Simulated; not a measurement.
# C2H7Ge radical: single points with varied inputs, part 2 of 2

Gaussian basis; the settings change from run to run. The steps go on from the part before.

## Step 7: wPBEh/def2-mTZVPP

Set apart from the defaults: high accuracy.

File in.yaml:

```yaml
crystal:
  periodic: [false, false, false]
  atoms:
    - {symbol: C, position_ang: [-1.185752, 0.357275, -1.272317]}
    - {symbol: Ge, position_ang: [0.124264, 0.722263, 0.087143]}
    - {symbol: C, position_ang: [0.771988, -0.945645, 0.870588]}
    - {symbol: H, position_ang: [-1.158819, -0.552135, -1.863931]}
    - {symbol: H, position_ang: [-1.974606, 1.057528, -1.524192]}
    - {symbol: H, position_ang: [-0.505406, 1.624316, 1.167969]}
    - {symbol: H, position_ang: [1.317987, 1.493406, -0.523767]}
    - {symbol: H, position_ang: [-0.049744, -1.486235, 1.341865]}
    - {symbol: H, position_ang: [1.535065, -0.742979, 1.623102]}
    - {symbol: H, position_ang: [1.208123, -1.578994, 0.096441]}
basis:
  gaussian: {orbitals: def2-mTZVPP}
magnetization: {spin_polarized: true, initial_magnetization: 1}
hamiltonian: {xc: {name: wPBEh}}
accuracy: high
output: {forces: true}
```

Launch:

```sh
$ dft run in.yaml --threads 4 --pin off --events-out ev --progress --plain --max-ram 10444MiB
```

The program printed, shortened:

```text
Functional definition: wPBEh
  name "wPBEh"
  cite "Heyd, Scuseria & Ernzerhof, J. Chem. Phys. 118, 8207 (2003) doi:10.1063/1.1564060"
  cite "Krukau, Vydrov, Izmaylov & Scuseria, J. Chem. Phys. 125, 224106 (2006) doi:10.1063/1.2404663"
  cite "Heyd & Scuseria, J. Chem. Phys. 120, 7274 (2004) doi:10.1063/1.1668634"
  cite "Ernzerhof & Perdew, J. Chem. Phys. 109, 3313 (1998) doi:10.1063/1.476928"
  cite "Perdew, Burke & Ernzerhof, Phys. Rev. Lett. 77, 3865 (1996) doi:10.1103/PhysRevLett.77.3865"
  parent pbe
[...]
2372 factors; integrals over basis functions are off by at most 1.8e-8 eV
98 factors; integrals over basis functions are off by at most 1.9e-9 eV
[...]
mean field -58695.53238925 eV, -2157.0210300440 hartree, gradient 7.6e-8 eV, S^2 0.754776; 0 other end points of the search recorded, 0 dependent functions left out
[...]
Atom 0 at    -1.185752     0.357275    -1.272317 Å, force    -0.055304    -0.017240    -0.069363 eV/Å
Atom 1 at     0.124264     0.722263     0.087143 Å, force     0.052320     0.160143     0.044637 eV/Å
Atom 2 at     0.771988    -0.945645     0.870588 Å, force     0.017361    -0.046237     0.019547 eV/Å
Atom 3 at    -1.158819    -0.552135    -1.863931 Å, force    -0.007472    -0.005005    -0.008123 eV/Å
Atom 4 at    -1.974606     1.057528    -1.524192 Å, force    -0.012705     0.005509    -0.004553 eV/Å
Atom 5 at    -0.505406     1.624316     1.167969 Å, force     0.020731    -0.022221    -0.032971 eV/Å
Atom 6 at     1.317987     1.493406    -0.523767 Å, force    -0.038946    -0.019174     0.020035 eV/Å
Atom 7 at    -0.049744    -1.486235     1.341865 Å, force     0.001316    -0.021309     0.011625 eV/Å
Atom 8 at     1.535065    -0.742979     1.623102 Å, force     0.012977    -0.012480     0.014615 eV/Å
Atom 9 at     1.208123    -1.578994     0.096441 Å, force     0.009721    -0.021988     0.004551 eV/Å
Dipole moment:    -0.007397    -0.112183    -0.008137 e Å
```

Wall time 6.5 s (4 threads of Arm Neoverse V1, shared host); peak memory 0.64 GiB.

Largest force 0.174 eV/Å, dipole 0.54 D, ⟨S²⟩ 0.755.

## Step 8: B3LYP5/cc-pVTZ-DK

Set apart from the defaults: coordinates scaled by 0.92, high accuracy.

File in.yaml:

```yaml
crystal:
  periodic: [false, false, false]
  atoms:
    - {symbol: C, position_ang: [-1.090892, 0.328693, -1.170532]}
    - {symbol: Ge, position_ang: [0.114323, 0.664482, 0.080171]}
    - {symbol: C, position_ang: [0.710229, -0.869993, 0.800941]}
    - {symbol: H, position_ang: [-1.066113, -0.507964, -1.714817]}
    - {symbol: H, position_ang: [-1.816638, 0.972925, -1.402256]}
    - {symbol: H, position_ang: [-0.464974, 1.494371, 1.074531]}
    - {symbol: H, position_ang: [1.212548, 1.373934, -0.481866]}
    - {symbol: H, position_ang: [-0.045764, -1.367337, 1.234515]}
    - {symbol: H, position_ang: [1.412260, -0.683541, 1.493254]}
    - {symbol: H, position_ang: [1.111473, -1.452675, 0.088725]}
basis:
  gaussian: {orbitals: cc-pVTZ-DK}
magnetization: {spin_polarized: true, initial_magnetization: 1}
hamiltonian: {xc: {name: B3LYP5}}
accuracy: high
output: {forces: true}
```

The command is unchanged.

The program printed, shortened:

```text
Functional definition: B3LYP5
  name "B3LYP5"
  cite "Stephens, Devlin, Chabalowski & Frisch, J. Phys. Chem. 98, 11623 (1994) doi:10.1021/j100096a001"
  cite "Becke, Phys. Rev. A 38, 3098 (1988) doi:10.1103/PhysRevA.38.3098"
  cite "Lee, Yang & Parr, Phys. Rev. B 37, 785 (1988) doi:10.1103/PhysRevB.37.785"
  cite "Vosko, Wilk & Nusair, Can. J. Phys. 58, 1200 (1980) doi:10.1139/p80-159"
[...]
3477 factors; integrals over basis functions are off by at most 4.5e-9 eV
[...]
mean field -59294.59264385 eV, -2179.0360883430 hartree, gradient 9.1e-8 eV, S^2 0.753534; 0 other end points of the search recorded, 0 dependent functions left out
[...]
reference -59294.59268578 eV, -2179.0360898838 hartree; 26, 25 occupied and 175, 176 virtual orbitals, 3477 factors
Total energy: -59294.59268578 eV, -2179.0360898838 hartree
Relativity: scalar
Atom 0 at    -1.090892     0.328693    -1.170532 Å, force    -0.186428     0.026645    -0.020868 eV/Å
Atom 1 at     0.114323     0.664482     0.080171 Å, force     0.462578     1.309368     0.489548 eV/Å
Atom 2 at     0.710229    -0.869993     0.800941 Å, force     0.098141     0.024171     0.090770 eV/Å
Atom 3 at    -1.066113    -0.507964    -1.714817 Å, force     0.034562    -3.135518    -2.086631 eV/Å
Atom 4 at    -1.816638     0.972925    -1.402256 Å, force    -2.772086     2.378756    -0.942727 eV/Å
Atom 5 at    -0.464974     1.494371     1.074531 Å, force    -0.998079     1.574981     1.816526 eV/Å
Atom 6 at     1.212548     1.373934    -0.481866 Å, force     2.000920     1.336810    -0.973322 eV/Å
Atom 7 at    -0.045764    -1.367337     1.234515 Å, force    -2.719451    -1.881337     1.613629 eV/Å
Atom 8 at     1.412260    -0.683541     1.493254 Å, force     2.589384     0.562136     2.561939 eV/Å
Atom 9 at     1.111473    -1.452675     0.088725 Å, force     1.490458    -2.196011    -2.548867 eV/Å
Dipole moment:    -0.015133    -0.146195    -0.016613 e Å
```

It took 19 s on 4 threads of Arm Neoverse V1, shared host; peak memory 1.4 GiB.

Largest force 3.772 eV/Å, dipole 0.71 D, ⟨S²⟩ 0.754.

## Step 9: PBEsol/ANO-RCC-VTZP

Set apart from the defaults: restricted open-shell orbitals, atoms shaken by 0.03 Å, a point charge of 1.00 e beside it, D3(BJ) with three-body dispersion.

File in.yaml:

```yaml
crystal:
  periodic: [false, false, false]
  atoms:
    - {symbol: C, position_ang: [-1.250130, 0.348726, -1.227106]}
    - {symbol: Ge, position_ang: [0.100961, 0.732559, 0.053391]}
    - {symbol: C, position_ang: [0.740322, -0.908482, 0.838776]}
    - {symbol: H, position_ang: [-1.165016, -0.583031, -1.848725]}
    - {symbol: H, position_ang: [-1.958738, 1.078394, -1.560424]}
    - {symbol: H, position_ang: [-0.535410, 1.621679, 1.187870]}
    - {symbol: H, position_ang: [1.322103, 1.479184, -0.495836]}
    - {symbol: H, position_ang: [-0.062934, -1.454439, 1.366847]}
    - {symbol: H, position_ang: [1.517627, -0.764921, 1.628972]}
    - {symbol: H, position_ang: [1.128658, -1.598044, 0.135242]}
basis:
  gaussian: {orbitals: ANO-RCC-VTZP, point_charges: [{charge: 1.00, position_ang: [5.411, 0.206, -0.202]}]}
magnetization: {spin_polarized: false, initial_magnetization: 1}
hamiltonian: {xc: {name: PBEsol}, dispersion: d3bjatm}
```

The command is unchanged.

The program printed:

```text
Functional definition: PBEsol
  name "PBEsol"
  cite "Perdew et al., Phys. Rev. Lett. 100, 136406 (2008) doi:10.1103/PhysRevLett.100.136406"
  cite "Perdew, Burke & Ernzerhof, Phys. Rev. Lett. 77, 3865 (1996) doi:10.1103/PhysRevLett.77.3865"
  parent pbesol
  exchange = pbesol_x
  correlation = pbesol_c
1286 factors; their error is unknown
mean field evaluation 1: about -59223.8663 eV, gradient 7.5e1 eV
mean field evaluation 2: about -59193.1925 eV, gradient 1.2e2 eV
mean field evaluation 4: about -59235.9660 eV, gradient 1.2e1 eV
mean field evaluation 8: about -59236.3333 eV, gradient 9.5e-2 eV
mean field evaluation 16: about -59236.2970 eV, gradient 7.4e-5 eV
mean field -59236.29697637 eV, -2176.8937620774 hartree, gradient 7.4e-5 eV, S^2 0.750000; 1 other end points of the search recorded, 0 dependent functions left out
reference -59236.29705027 eV, -2176.8937647930 hartree; 26, 25 occupied and 175, 176 virtual orbitals, 1286 factors
Total energy: -59236.36336321 eV, -2176.8962017488 hartree
Relativity: scalar
```

Run time: 5.5 s. Hardware: 4 threads of Arm Neoverse V1, shared host; peak memory 0.41 GiB.

## Step 10: r2SCAN/6-31G

Set apart from the defaults: density fitting with def2-universal-jkfit, D3(BJ) dispersion, relativity set to scalar, high accuracy.

File in.yaml:

```yaml
crystal:
  periodic: [false, false, false]
  atoms:
    - {symbol: C, position_ang: [-1.185752, 0.357275, -1.272317]}
    - {symbol: Ge, position_ang: [0.124264, 0.722263, 0.087143]}
    - {symbol: C, position_ang: [0.771988, -0.945645, 0.870588]}
    - {symbol: H, position_ang: [-1.158819, -0.552135, -1.863931]}
    - {symbol: H, position_ang: [-1.974606, 1.057528, -1.524192]}
    - {symbol: H, position_ang: [-0.505406, 1.624316, 1.167969]}
    - {symbol: H, position_ang: [1.317987, 1.493406, -0.523767]}
    - {symbol: H, position_ang: [-0.049744, -1.486235, 1.341865]}
    - {symbol: H, position_ang: [1.535065, -0.742979, 1.623102]}
    - {symbol: H, position_ang: [1.208123, -1.578994, 0.096441]}
basis:
  gaussian: {orbitals: 6-31G, fitting: {mean_field: def2-universal-jkfit}}
magnetization: {spin_polarized: true, initial_magnetization: 1}
hamiltonian: {xc: {name: r2SCAN}, dispersion: d3bj, pseudopotentials: {relativity: scalar}}
accuracy: high
```

The command is unchanged.

The program printed, shortened:

```text
Warning: the engine holds no damping parameters fitted to this dispersion correction and functional, so the run takes those fitted to r2scan beside the three-body term, which d3bj leaves out (hamiltonian.dispersion, under Limitations)
Functional definition: r2SCAN
  name "r2SCAN"
  cite "Furness, Kaplan, Ning, Perdew & Sun, J. Phys. Chem. Lett. 11, 8208 (2020) doi:10.1021/acs.jpclett.0c02405"
  cite "Furness, Kaplan, Ning, Perdew & Sun, J. Phys. Chem. Lett. 11, 9248 (2020) doi:10.1021/acs.jpclett.0c03077"
  parent r2scan
[...]
542 factors; integrals over basis functions are off by at most 7.9e-2 eV
[...]
mean field -59165.92719992 eV, -2174.3077204911 hartree, gradient 9.0e-8 eV, S^2 0.756406; 0 other end points of the search recorded, 0 dependent functions left out
reference -59165.92720219 eV, -2174.3077205745 hartree; 26, 25 occupied and 35, 36 virtual orbitals, 542 factors
Total energy: -59165.97413952 eV, -2174.3094454897 hartree
Relativity: scalar
```

It took 4.6 s on 4 threads of Arm Neoverse V1, shared host; peak memory 0.35 GiB.

⟨S²⟩ 0.756.

## Step 11: The runs in one table

```
               level  charge  multiplicity              geometry  functions  energy (eV)   time
   HSE06/def2-mTZVPP       0             4                shaken        109   -58670.046  4.5 s
wB97M-V/ANO-RCC-VTZP       0             2                shaken        201   -59291.946   19 s
       SVWN5/pcseg-2       1             1               relaxed        201   -58591.160  1.4 s
 B2GP-PLYP/def2-TZVP       0             2               relaxed        152   -58688.988   11 s
           PBE/6-31G       0             2               relaxed         61   -58682.626  0.8 s
   wPBEh/def2-mTZVPP       0             2               relaxed        109   -58695.532  6.5 s
   B3LYP5/cc-pVTZ-DK       0             2                scaled        201   -59294.593   19 s
 PBEsol/ANO-RCC-VTZP       0             2  shaken, point charge        201   -59236.363  5.5 s
        r2SCAN/6-31G       0             2               relaxed         61   -59165.974  4.6 s
```

## Step 12: What came out

This closing draws on all 2 parts.

| quantity | value |
| --- | --- |
| runs | 9 |
| quickest | PBE/6-31G, 0.8 s |
| slowest | wB97M-V/ANO-RCC-VTZP, 19 s |
| spread of total energies, same state and geometry | 483.3 eV |

What this shows: Run time spans a factor of 23, from PBE/6-31G to wB97M-V/ANO-RCC-VTZP. The jobs differ in tasks and options as well as level. The totals spread over 483 eV; they can't be compared across methods or bases. Some of these runs are scalar-relativistic and others not, which shifts the totals of all-electron atoms past neon by eV; core potentials, where a basis has them, take the core out of the total altogether. At the PBE0-D4/def2-TZVP geometry and in the same state, runs without warnings or point charges leave forces up to 0.17 eV/Å (wPBEh/def2-mTZVPP), against 4.3 eV/Å where the atoms were moved.
